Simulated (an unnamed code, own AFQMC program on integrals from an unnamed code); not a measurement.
# The antimony atom (quartet): quantum Monte Carlo beside coupled cluster, def2-SVP

How near does AFQMC come to the top of the ladder for the antimony atom (quartet)?

The runs use the unnamed code, Gaussian basis, and an in-house AFQMC program on its integrals; all values are calculated; def2-SVP, frozen cores.

The runs, in order: Full CI; PBE (unrestricted); r2SCAN (unrestricted); PBE0 (unrestricted); B3LYP (unrestricted); wB97M-V (unrestricted); B2PLYP (unrestricted); CCSD(T) on UHF; Full CI; Full CI (sextet); CCSDT(Q) on UHF; CCSDTQ on UHF; Phaseless AFQMC, CISD trial on UHF; Phaseless AFQMC, single-determinant trial on UHF; Free-projection AFQMC, CISD trial on UHF.

### 1 The atom

A free atom, in its lowest state of this spin that the program finds. No spin-orbit coupling is included. Elements past krypton take def2 core potentials.

1 atom, charge 0, spin multiplicity 4.

### 2 Full CI

Input file in.yaml:

```yaml
crystal:
  periodic: [false, false, false]
  atoms:
    - {symbol: Sb, position_ang: [0.000000, 0.000000, 0.000000]}
basis:
  gaussian: {orbitals: def2-SVP}
magnetization: {spin_polarized: false, initial_magnetization: 3}
correlation: {method: fci, electrons: outside_noble_gas}
```

Launch:

```
> dft run in.yaml --threads 1 --pin off --events-out ev --progress --plain --max-ram 24576MiB --backend cuda --devices 0, --max-vram 18GiB
```

The program printed:

```text
Functional definition: HF
  name "HF"
  cite "Fock, Z. Phys. 61, 126 (1930) doi:10.1007/BF01340294"
  parent pbe
  exchange = exact_x
  correlation = 0
212 factors; integrals over basis functions are off by at most 3.1e-8 eV
mean field evaluation 1: about -6510.7449 eV, gradient 3.3e0 eV
mean field evaluation 2: about -6510.7450 eV, gradient 3.3e0 eV
mean field evaluation 4: about -6510.9161 eV, gradient 3.2e-1 eV
mean field evaluation 8: about -6510.9171 eV, gradient 1.0e-5 eV
mean field -6510.91710311 eV, -239.2717902812 hartree, gradient 1.8e-6 eV, S^2 3.750000; 0 other end points of the search recorded, 0 dependent functions left out
mean field evaluation 16: about -6510.9589 eV, gradient 1.9e-1 eV
9 core orbitals not correlated: weight in the atoms' cores, before any rotation towards them, 1.000 or more for the frozen orbitals, at most 0.000 for the correlated occupied ones
reference -6510.91710311 eV, -239.2717902812 hartree; 4, 1 occupied and 13, 16 virtual orbitals, 212 factors
state -6512.55017370 eV, -239.3318045183 hartree
Total energy: -6512.55017370 eV, -239.3318045183 hartree
```

It took 10 s on 1 × NVIDIA H100 80GB HBM3 with 1 thread of AMD EPYC 7R13 (Zen 3), shared host; peak host memory 1.5 GiB.

From the report: 5,229 determinants, symmetry Au.

### 3 PBE (unrestricted)

Input file in.yaml:

```yaml
crystal:
  periodic: [false, false, false]
  atoms:
    - {symbol: Sb, position_ang: [0.000000, 0.000000, 0.000000]}
basis:
  gaussian: {orbitals: def2-SVP}
magnetization: {spin_polarized: true, initial_magnetization: 3}
hamiltonian: {xc: {name: PBE}}
output: {orbitals: {seedname: orbitals}}
```

Launch:

```
> dft run in.yaml --threads 1 --pin off --events-out ev --progress --plain --max-ram 8192MiB --backend cpu
```

The program printed:

```text
Functional definition: PBE
  name "PBE"
  cite "Perdew, Burke & Ernzerhof, Phys. Rev. Lett. 77, 3865 (1996) doi:10.1103/PhysRevLett.77.3865"
  parent pbe
  parameter kappa = 0.804
  parameter beta = 0.06672455060314922
  exchange = pbe_x(kappa = kappa, mu = beta*pi^2/3)
  correlation = pbe_c(beta = beta)
153 factors; integrals over basis functions are off by at most 4.9e-5 eV
mean field evaluation 1: about -6536.1788 eV, gradient 2.0e0 eV
mean field evaluation 2: about -6536.2094 eV, gradient 1.5e0 eV
mean field evaluation 4: about -6536.2215 eV, gradient 1.2e-1 eV
mean field evaluation 8: about -6536.2215 eV, gradient 1.2e-4 eV
mean field -6536.22153043 eV, -240.2017108331 hartree, gradient 3.5e-6 eV, S^2 3.750696; 0 other end points of the search recorded, 0 dependent functions left out
reference -6536.22155451 eV, -240.2017117183 hartree; 13, 10 occupied and 13, 16 virtual orbitals, 153 factors
Total energy: -6536.22155451 eV, -240.2017117183 hartree
```

Wall time 0.34 s (1 thread of AMD EPYC 7R13 (Zen 3), shared host); peak memory 1.5 GiB.

From the report: ⟨S²⟩ of the determinant 3.751 (pure quartet: 3.75).

### 4 r2SCAN (unrestricted)

Changes to in.yaml since step 3:

```diff
@@ -7,3 +7,2 @@
 magnetization: {spin_polarized: true, initial_magnetization: 3}
-hamiltonian: {xc: {name: PBE}}
-output: {orbitals: {seedname: orbitals}}
+hamiltonian: {xc: {name: r2SCAN}}
```

Launched as before.

The program printed:

```text
Functional definition: r2SCAN
  name "r2SCAN"
  cite "Furness, Kaplan, Ning, Perdew & Sun, J. Phys. Chem. Lett. 11, 8208 (2020) doi:10.1021/acs.jpclett.0c02405"
  cite "Furness, Kaplan, Ning, Perdew & Sun, J. Phys. Chem. Lett. 11, 9248 (2020) doi:10.1021/acs.jpclett.0c03077"
  parent r2scan
  parameter k0 = 0.174
  parameter k1 = 0.065
  parameter a1 = 4.9479
  exchange = r2scan_x(k0 = k0, k1 = k1, a1 = a1)
  correlation = r2scan_c
153 factors; integrals over basis functions are off by at most 4.9e-5 eV
mean field evaluation 1: about -6538.9918 eV, gradient 2.2e0 eV
mean field evaluation 2: about -6539.0293 eV, gradient 1.5e0 eV
mean field evaluation 4: about -6539.0388 eV, gradient 1.4e-1 eV
mean field evaluation 8: about -6539.0390 eV, gradient 2.3e-5 eV
mean field -6539.03902898 eV, -240.3052519950 hartree, gradient 2.3e-5 eV, S^2 3.751794; 0 other end points of the search recorded, 0 dependent functions left out
reference -6539.03903683 eV, -240.3052522835 hartree; 13, 10 occupied and 13, 16 virtual orbitals, 153 factors
Total energy: -6539.03903683 eV, -240.3052522835 hartree
```

Run time: 0.76 s. Hardware: 1 thread of AMD EPYC 7R13 (Zen 3), shared host; peak memory 1.5 GiB.

From the report: ⟨S²⟩ of the determinant 3.752 (pure quartet: 3.75).

### 5 PBE0 (unrestricted)

Changes to in.yaml since step 4:

```diff
@@ -7,2 +7,3 @@
 magnetization: {spin_polarized: true, initial_magnetization: 3}
-hamiltonian: {xc: {name: r2SCAN}}
+hamiltonian: {xc: {name: PBE0}}
+output: {orbitals: {seedname: orbitals}}
```

Same command.

The program printed:

```text
Functional definition: PBE0
  name "PBE0"
  cite "Adamo & Barone, J. Chem. Phys. 110, 6158 (1999) doi:10.1063/1.478522"
  cite "Perdew, Burke & Ernzerhof, Phys. Rev. Lett. 77, 3865 (1996) doi:10.1103/PhysRevLett.77.3865"
  parent pbe
  parameter a = 0.25
  parameter kappa = 0.804
  parameter beta = 0.06672455060314922
  exchange = (1 - a)*pbe_x(kappa = kappa, mu = beta*pi^2/3) + a*exact_x
  correlation = pbe_c(beta = beta)
153 factors; integrals over basis functions are off by at most 4.9e-5 eV
mean field evaluation 1: about -6536.6413 eV, gradient 1.8e0 eV
mean field evaluation 2: about -6536.6648 eV, gradient 1.0e0 eV
mean field evaluation 4: about -6536.6692 eV, gradient 7.3e-2 eV
mean field evaluation 8: about -6536.6692 eV, gradient 8.1e-6 eV
mean field -6536.66923270 eV, -240.2181635883 hartree, gradient 8.0e-6 eV, S^2 3.750977; 0 other end points of the search recorded, 0 dependent functions left out
reference -6536.66925067 eV, -240.2181642487 hartree; 13, 10 occupied and 13, 16 virtual orbitals, 153 factors
Total energy: -6536.66925067 eV, -240.2181642487 hartree
```

Wall time 0.4 s (1 thread of AMD EPYC 7R13 (Zen 3), shared host); peak memory 1.5 GiB.

From the report: ⟨S²⟩ of the determinant 3.751 (pure quartet: 3.75).

### 6 B3LYP (unrestricted)

Changes to in.yaml since step 5:

```diff
@@ -7,3 +7,2 @@
 magnetization: {spin_polarized: true, initial_magnetization: 3}
-hamiltonian: {xc: {name: PBE0}}
-output: {orbitals: {seedname: orbitals}}
+hamiltonian: {xc: {name: B3LYP}}
```

The command is unchanged.

The program printed (excerpt; [...] marks lines left out):

```text
Functional definition: B3LYP
  name "B3LYP"
  cite "Stephens, Devlin, Chabalowski & Frisch, J. Phys. Chem. 98, 11623 (1994) doi:10.1021/j100096a001"
  cite "Becke, Phys. Rev. A 38, 3098 (1988) doi:10.1103/PhysRevA.38.3098"
  cite "Lee, Yang & Parr, Phys. Rev. B 37, 785 (1988) doi:10.1103/PhysRevB.37.785"
  cite "Vosko, Wilk & Nusair, Can. J. Phys. 58, 1200 (1980) doi:10.1139/p80-159"
[...]
153 factors; integrals over basis functions are off by at most 4.9e-5 eV
[...]
mean field -6538.57341750 eV, -240.2881410890 hartree, gradient 5.9e-6 eV, S^2 3.750495; 0 other end points of the search recorded, 0 dependent functions left out
reference -6538.57356670 eV, -240.2881465717 hartree; 13, 10 occupied and 13, 16 virtual orbitals, 153 factors
Total energy: -6538.57356670 eV, -240.2881465717 hartree
```

It took 0.4 s on 1 thread of AMD EPYC 7R13 (Zen 3), shared host; peak memory 1.5 GiB.

From the report: ⟨S²⟩ of the determinant 3.750 (pure quartet: 3.75).

### 7 wB97M-V (unrestricted)

Changes to in.yaml since step 6:

```diff
@@ -7,2 +7,3 @@
 magnetization: {spin_polarized: true, initial_magnetization: 3}
-hamiltonian: {xc: {name: B3LYP}}
+hamiltonian: {xc: {name: wB97M-V}}
+output: {orbitals: {seedname: orbitals}}
```

The command is unchanged.

The program printed (excerpt; [...] marks lines left out):

```text
Functional definition: wB97M-V
  name "wB97M-V"
  cite "Mardirossian & Head-Gordon, J. Chem. Phys. 144, 214110 (2016) doi:10.1063/1.4952647"
  cite "Becke, J. Chem. Phys. 107, 8554 (1997) doi:10.1063/1.475007"
  cite "Vydrov & Van Voorhis, J. Chem. Phys. 133, 244103 (2010) doi:10.1063/1.3521275"
  # Of w^i u^j: cxij and so on, Table III.
[...]
  gx(w, u) = 1 - cx + cx01*u + cx10*w
  gss(w, u) = css00 + css04*u^4 + css10*w + css20*w^2 + css43*w^4*u^3
  gos(w, u) = cos00 + cos10*w + (cos20 + cos21*u)*w^2 + (cos60 + cos61*u)*w^6
[...]
      + integral(e_c_pw_mod_opposite_spin*gos(b97_w_opposite, b97_u_opposite)) + vv10(b, c)
153 factors; integrals over basis functions are off by at most 4.9e-5 eV
55 factors; integrals over basis functions are off by at most 5.9e-5 eV
[...]
mean field -6535.45923561 eV, -240.1736970153 hartree, gradient 1.0e-5 eV, S^2 3.751074; 0 other end points of the search recorded, 0 dependent functions left out
reference -6535.45925656 eV, -240.1736977851 hartree; 13, 10 occupied and 13, 16 virtual orbitals, 153 factors
Total energy: -6535.45925656 eV, -240.1736977851 hartree
```

It took 1.6 s on 1 thread of AMD EPYC 7R13 (Zen 3), shared host; peak memory 1.5 GiB.

From the report: ⟨S²⟩ of the determinant 3.751 (pure quartet: 3.75).

### 8 B2PLYP (unrestricted)

Changes to in.yaml since step 7:

```diff
@@ -7,3 +7,3 @@
 magnetization: {spin_polarized: true, initial_magnetization: 3}
-hamiltonian: {xc: {name: wB97M-V}}
-output: {orbitals: {seedname: orbitals}}
+hamiltonian: {xc: {name: B2PLYP}}
+correlation: {electrons: outside_noble_gas}
```

The command is unchanged.

The program printed (excerpt; [...] marks lines left out):

```text
Functional definition: B2PLYP
  name "B2PLYP"
  cite "Grimme, J. Chem. Phys. 124, 034108 (2006) doi:10.1063/1.2148954"
  cite "Becke, Phys. Rev. A 38, 3098 (1988) doi:10.1103/PhysRevA.38.3098"
  cite "Lee, Yang & Parr, Phys. Rev. B 37, 785 (1988) doi:10.1103/PhysRevB.37.785"
[...]
153 factors; integrals over basis functions are off by at most 4.9e-5 eV
[...]
mean field -6528.38403889 eV, -239.9136883315 hartree, gradient 8.0e-6 eV, S^2 3.750959; 0 other end points of the search recorded, 0 dependent functions left out
9 core orbitals not correlated: weight in the atoms' cores, before any rotation towards them, 1.000 or more for the frozen orbitals, at most 0.000 for the correlated occupied ones
reference -6528.38413378 eV, -239.9136918188 hartree; 4, 1 occupied and 13, 16 virtual orbitals, 153 factors
second order -1.54674071 eV of doubles, -0.00000000 eV of singles
Total energy: -6528.80175377 eV, -239.9290390704 hartree
```

It took 0.46 s on 1 thread of AMD EPYC 7R13 (Zen 3), shared host; peak memory 1.5 GiB.

From the report: ⟨S²⟩ of the determinant 3.751 (pure quartet: 3.75).

### 9 CCSD(T) on UHF

Input file in.yaml:

```yaml
crystal:
  periodic: [false, false, false]
  atoms:
    - {symbol: Sb, position_ang: [0.000000, 0.000000, 0.000000]}
basis:
  gaussian: {orbitals: def2-SVP}
magnetization: {spin_polarized: true, initial_magnetization: 3}
correlation: {method: ccsd_t, electrons: outside_noble_gas, hamiltonian_folder: ham}
```

Launch:

```
> dft run in.yaml --threads 1 --pin off --events-out ev --progress --plain --max-ram 24576MiB --backend cuda --devices 0, --max-vram 18GiB
```

The program printed (excerpt; [...] marks lines left out):

```text
Functional definition: HF
  name "HF"
  cite "Fock, Z. Phys. 61, 126 (1930) doi:10.1007/BF01340294"
  parent pbe
[...]
153 factors; integrals over basis functions are off by at most 4.9e-5 eV
[...]
mean field -6510.95945406 eV, -239.2733466500 hartree, gradient 6.2e-6 eV, S^2 3.752281; 0 other end points of the search recorded, 0 dependent functions left out
9 core orbitals not correlated: weight in the atoms' cores, before any rotation towards them, 1.000 or more for the frozen orbitals, at most 0.000 for the correlated occupied ones
reference -6510.95945406 eV, -239.2733466500 hartree; 4, 1 occupied and 13, 16 virtual orbitals, 153 factors
second order -1.24881133 eV of doubles, -0.00000000 eV of singles
cycle   1  -1.51850617 eV  change   -2.7e-1 eV  update   4.0e-2
[...]
cycle   8  -1.59805409 eV  change   -2.7e-6 eV  update   2.7e-7
perturbative correction -0.01644614 eV, -0.0006043847 hartree
Total energy: -6512.57395430 eV, -239.3326784393 hartree
```

Wall time 12 s (1 × NVIDIA H100 80GB HBM3 with 1 thread of AMD EPYC 7R13 (Zen 3), shared host); peak host memory 1.5 GiB.

From the report: ⟨S²⟩ of the determinant 3.752 (pure quartet: 3.75); correlation -1.6145 eV; T1 0.003; largest double amplitude 0.06.

This run also writes the integrals to the folder ham.

### 10 Full CI

Input file in.yaml:

```yaml
hamiltonian:
  integrals:
    folder: ../ham
correlation: {method: fci}
```

The command is unchanged.

The program printed:

```text
Functional definition: HF
  name "HF"
  cite "Fock, Z. Phys. 61, 126 (1930) doi:10.1007/BF01340294"
  parent pbe
  exchange = exact_x
  correlation = 0
reference -6510.95945406 eV, -239.2733466500 hartree; 4, 1 occupied and 13, 16 virtual orbitals, 153 factors
state -6512.58025236 eV, -239.3329098888 hartree
Total energy: -6512.58025236 eV, -239.3329098888 hartree
```

Wall time 13 s (1 × NVIDIA H100 80GB HBM3 with 1 thread of AMD EPYC 7R13 (Zen 3), shared host); peak host memory 1.5 GiB.

From the report: 5,229 determinants.

### 11 Full CI (sextet)

Input file in.yaml:

```yaml
crystal:
  periodic: [false, false, false]
  atoms:
    - {symbol: Sb, position_ang: [0.000000, 0.000000, 0.000000]}
basis:
  gaussian: {orbitals: def2-SVP}
magnetization: {spin_polarized: false, initial_magnetization: 5}
correlation: {method: fci, electrons: outside_noble_gas}
```

The command is unchanged.

The program printed (excerpt; [...] marks lines left out):

```text
Functional definition: HF
  name "HF"
  cite "Fock, Z. Phys. 61, 126 (1930) doi:10.1007/BF01340294"
  parent pbe
[...]
212 factors; integrals over basis functions are off by at most 3.1e-8 eV
[...]
a density is far from that of the atoms, so the factors are made again for it
218 factors; integrals over basis functions are off by at most 3.1e-8 eV
[...]
mean field -6497.35993053 eV, -238.7735733782 hartree, gradient 2.4e-6 eV, S^2 8.750000; 1 other end points of the search recorded, 0 dependent functions left out
[...]
9 core orbitals not correlated: weight in the atoms' cores, before any rotation towards them, 1.000 or more for the frozen orbitals, at most 0.000 for the correlated occupied ones
reference -6497.35993053 eV, -238.7735733782 hartree; 5, 0 occupied and 12, 17 virtual orbitals, 218 factors
state -6498.13703086 eV, -238.8021312885 hartree
Total energy: -6498.13703086 eV, -238.8021312885 hartree
```

It took 11 s on 1 × NVIDIA H100 80GB HBM3 with 1 thread of AMD EPYC 7R13 (Zen 3), shared host; peak host memory 1.5 GiB.

From the report: 819 determinants, symmetry Au.

### 12 CCSDT(Q) on UHF

Input file in.yaml:

```yaml
crystal:
  periodic: [false, false, false]
  atoms:
    - {symbol: Sb, position_ang: [0.000000, 0.000000, 0.000000]}
basis:
  gaussian: {orbitals: def2-SVP}
magnetization: {spin_polarized: true, initial_magnetization: 3}
correlation: {method: ccsdt_q, electrons: outside_noble_gas}
```

Same command.

The program printed (excerpt; [...] marks lines left out):

```text
Functional definition: HF
  name "HF"
  cite "Fock, Z. Phys. 61, 126 (1930) doi:10.1007/BF01340294"
  parent pbe
[...]
212 factors; integrals over basis functions are off by at most 3.1e-8 eV
[...]
mean field -6510.95945646 eV, -239.2733467381 hartree, gradient 7.7e-6 eV, S^2 3.752281; 0 other end points of the search recorded, 0 dependent functions left out
9 core orbitals not correlated: weight in the atoms' cores, before any rotation towards them, 1.000 or more for the frozen orbitals, at most 0.000 for the correlated occupied ones
reference -6510.95945646 eV, -239.2733467381 hartree; 4, 1 occupied and 13, 16 virtual orbitals, 212 factors
second order -1.24881204 eV of doubles, -0.00000000 eV of singles
cycle   1  -1.51850747 eV  change   -2.7e-1 eV  update   4.2e-2
[...]
cycle   9  -1.61892326 eV  change    9.0e-9 eV  update   1.1e-7
perturbative correction -0.00139156 eV, -0.0000511388 hartree
Total energy: -6512.57977128 eV, -239.3328922095 hartree
```

Run time: 10 s. Hardware: 1 × NVIDIA H100 80GB HBM3 with 1 thread of AMD EPYC 7R13 (Zen 3), shared host; peak host memory 1.5 GiB.

From the report: ⟨S²⟩ of the determinant 3.752 (pure quartet: 3.75); correlation -1.6203 eV; T1 0.003; largest double amplitude 0.06.

### 13 CCSDTQ on UHF

Changes to in.yaml since step 12:

```diff
@@ -7,2 +7,2 @@
 magnetization: {spin_polarized: true, initial_magnetization: 3}
-correlation: {method: ccsdt_q, electrons: outside_noble_gas}
+correlation: {method: ccsdtq, electrons: outside_noble_gas}
```

The command is unchanged.

The program printed (excerpt; [...] marks lines left out):

```text
Functional definition: HF
  name "HF"
  cite "Fock, Z. Phys. 61, 126 (1930) doi:10.1007/BF01340294"
  parent pbe
[...]
212 factors; integrals over basis functions are off by at most 3.1e-8 eV
[...]
mean field -6510.95945646 eV, -239.2733467381 hartree, gradient 7.7e-6 eV, S^2 3.752281; 0 other end points of the search recorded, 0 dependent functions left out
9 core orbitals not correlated: weight in the atoms' cores, before any rotation towards them, 1.000 or more for the frozen orbitals, at most 0.000 for the correlated occupied ones
reference -6510.95945646 eV, -239.2733467381 hartree; 4, 1 occupied and 13, 16 virtual orbitals, 212 factors
second order -1.24881204 eV of doubles, -0.00000000 eV of singles
cycle   1  -1.51850780 eV  change   -2.7e-1 eV  update   4.2e-2
[...]
cycle   9  -1.62078507 eV  change   -3.4e-7 eV  update   8.6e-8
Total energy: -6512.58024153 eV, -239.3329094907 hartree
```

It took 15 s on 1 × NVIDIA H100 80GB HBM3 with 1 thread of AMD EPYC 7R13 (Zen 3), shared host; peak host memory 1.5 GiB.

From the report: ⟨S²⟩ of the determinant 3.752 (pure quartet: 3.75); correlation -1.6208 eV; T1 0.003; largest double amplitude 0.06.

[end of part 1 of 2]
